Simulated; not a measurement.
**Ni (P6_3/mmc): scan of the energy under strain**

The task is a scan of the energy under strain, for Ni (P6_3/mmc).

This is Ni in the hcp structure; at room conditions it is fcc.

Program: an electronic-structure code through its Python package. Level of theory: DFT LDA, plane waves, PAW. These are calculated values, not measurements.

**1. Starting point**

It takes space group P6_3/mmc (No. 194, hexagonal). The conventional cell has a = 2.448 Å, b = 2.448 Å, c = 4.073 Å, α = 90.00°, β = 90.00°, γ = 120.00°. Ni (site symmetry -6m2) has 12 Ni at 2.45 to 2.48 Å as nearest neighbours.

No structure file is read: the coordinates are typed or built in the script.

**2. The script**

Input file strain.py:

```python
# -*- coding: utf-8 -*-
'''Energy of Ni under tetragonal strain, ions carried with the cell.'''

from dataclasses import dataclass

import dft as az
import numpy as np
from tabulate import tabulate


@dataclass(frozen=True)
class Settings:
    functional: str = 'lda'
    sigma: float = 0.15
    ecut: int = 520
    kgrid: tuple[int, ...] = (16, 16, 9)


cfg = Settings()

VECTORS = np.array([
    [2.4480229, 0.0, 0.0],
    [-1.22401145, 2.12005002, 0.0],
    [0.0, 0.0, 4.07280757],
])
SITES = [
    ('Ni', (1 / 3, 2 / 3, 0.25), 1.5),
    ('Ni', (2 / 3, 1 / 3, 0.75), -1.5),
]


def on_lattice(cell):
    crystal = az.Crystal(lattice=az.Lattice.of(cell))
    for symbol, position, moment in SITES:
        crystal = crystal.atom(symbol, position, moment=moment or None)
    return crystal


def main():
    # clamped ions: the fractional positions stay as typed
    values = np.linspace(-0.02, 0.02, 7)
    energies = []
    for d in values:
        strain = np.diag([d, d, (1 + d) ** -2 - 1])
        cell = VECTORS @ (np.eye(3) + strain)
        setup = (
            on_lattice(cell).calculation()
            .functional(cfg.functional)
            .spin('collinear')
            .occupations(az.OccupationsMethod.FERMI_DIRAC, width=cfg.sigma)
            .basis(cfg.ecut)
            .kpoints(*cfg.kgrid)
            .stress()
        )
        data = setup.run().report
        energies.append(data['free_energy_ev'] / len(SITES))
        s = data['stress_gpa']
        print(f'd = {d:+.4f}  stress xx yy zz xy (GPa, compression positive): {s[0][0]:8.3f} {s[1][1]:8.3f} {s[2][2]:8.3f} {s[0][1]:8.3f}')
    energies = np.array(energies)

    print(tabulate(zip(values, 1000 * (energies - energies.min())), headers=['strain', 'dE (meV/atom)'], floatfmt='.3f'))
    curvature = 2 * np.polyfit(values, energies, 3)[1]
    volume = abs(np.linalg.det(VECTORS)) / len(SITES)
    print(f'd2E/dd2 over the volume: {curvature / volume * 160.21766:.1f} GPa')


if __name__ == '__main__':
    main()
```

**3. Launch**

The run is started by

```console
$ python strain.py
```

Log:

```text
RunWarning: the starting moments were not kept: 1 of 2 ended reversed and 1 kept their direction, counting a site from 0.1 of the cell's largest site moment. The largest reversed, site 0 (counted from 0, in the order of the report's site_moments_mub), started [...]
d = -0.0200  stress xx yy zz xy (GPa, compression positive):   -2.679   -2.679  -21.662    0.000
d = -0.0133  stress xx yy zz xy (GPa, compression positive):   -5.078   -5.078  -18.812    0.000
d = -0.0067  stress xx yy zz xy (GPa, compression positive):   -7.199   -7.199  -15.851   -0.000
d = +0.0000  stress xx yy zz xy (GPa, compression positive):   -9.050   -9.050  -12.811   -0.000
d = +0.0067  stress xx yy zz xy (GPa, compression positive):  -10.638  -10.638   -9.721   -0.000
d = +0.0133  stress xx yy zz xy (GPa, compression positive):  -11.971  -11.971   -6.612    0.000
d = +0.0200  stress xx yy zz xy (GPa, compression positive):  -13.060  -13.060   -3.510    0.000
  strain    dE (meV/atom)
--------  ---------------
  -0.020           31.254
  -0.013           16.630
  -0.007            6.697
   0.000            1.232
   0.007            0.000
   0.013            2.749
   0.020            9.213
d2E/dd2 over the volume: 1440.0 GPa
```

(Warnings from the package without file and line, shortened, repeats left out.)

It took 4.3 min on 1 thread of Arm Neoverse V2, shared host; peak memory 0.57 GiB.

**4. The runs side by side**

The 7 runs, in the order started:

```csv
run,strain,energy from run 5 (meV/atom),pressure (GPa),moment (μB/cell),SCF cycles,CPU time (s)
1,-0.020,31.25,-9.01,-1.05,18,37
2,-0.013,16.63,-9.66,1.06,17,37
3,-0.007,6.70,-10.08,1.07,19,41
4,0.000,1.23,-10.30,-1.08,18,35
5,0.007,0.00,-10.33,-1.09,17,35
6,0.013,2.75,-10.18,-1.10,17,36
7,0.020,9.21,-9.88,-1.10,16,38
```

Energies are free energies F = E - TS of the smeared occupations. 

**5. Summary of results**

| quantity | value |
| --- | --- |
| curvature under the strain | 1440.0 GPa |
| runs compared | 7 |
| range of energy | 31.25 meV/atom |
| lowest point, strain | 0.007 |

**Reading.** Against the unstrained cell the energy per atom changes by +30.02 meV at one end of the scan and +7.98 meV at the other, and its second derivative over the volume is 1440.0 GPa. Notes:
- The SCF didn't keep the moments it started from (some shrank, vanished or turned); what is printed is the state reached.
- The smearing is wide enough that free energy and stress hold a thermal part of the electrons.
- The curvature belongs to this strain pattern and to the cell's stress; it equals a single elastic constant only for simple patterns.
- In a metal a curvature from energy changes of a few meV or less hangs on mesh and smearing, in size and even in sign.
- This isn't the structure that Ni takes at ambient conditions.
- The ions keep their fractional positions (clamped ions). The starting moments were not kept in at least one run, so it stands on a weaker or other magnetic state than the one typed. Whether this is the phase that is stable at ambient conditions was not tested.
